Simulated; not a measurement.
# Sn⁴⁺ in [Kr] 4d10: an all-electron calculation

Wanted: eigenvalues, radial structure and energy terms of the tin ion Sn4+.

Program: a radial shooting solver on a logarithmic mesh, Libxc functionals. Level of theory: Dirac Kohn-Sham, PBE, spin-unpolarised, spherical densities, finite nucleus. These are calculated values, not measurements, unless marked.

## (1) Starting point

```
element            : tin (Z = 50)
charge             : +4
electrons          : 46
configuration      : [Kr] 4d10
nuclear rms radius : 4.6519 fm
```

The outer shells:

Sn⁴⁺
```
[Kr] core
4d [↑↓][↑↓][↑↓][↑↓][↑↓]
```

## (2) The run

The run's settings:

```text
Z 50
configuration [Kr] 4d10 5s0 5p0
relativity Dirac
functional pbe,pbe
spin unpolarised
j_filling energy
nucleus finite rms 4.6519 fm
c 137.035999084
```

**Question.** What will this run give?

The runs gave:

```
                        quantity                   value
                    total energy     -6175.42413 hartree
exchange-correlation share of it                  2.66 %
                            −T/E                  1.0529
          highest occupied level       4d5/2, -67.234 eV
    most extended occupied level  4d5/2, <r> = 1.07 bohr
 radius at density 0.001 e/bohr³               2.77 bohr
    maxima of the radial density                       4
         ionisation energy, NIST         77.03 (exp.) eV
```

4 principal shells are occupied and 4 maxima appear in the radial density. −T/E is 1.053: with relativity the kinetic term as defined here no longer equals −E. Minus the highest eigenvalue, 67.234 eV, is 87 % of the tabulated ionisation energy (77.03 eV); the potential of a semilocal functional falls off too fast, so its top eigenvalue is too shallow. 

**Sources of the measured values.**

From NIST: ionisation energy of Sn⁴⁺ 77.03 ± 0.04 eV.

The run behind this took 0.13 s (wall time) on one thread (processor not recorded).
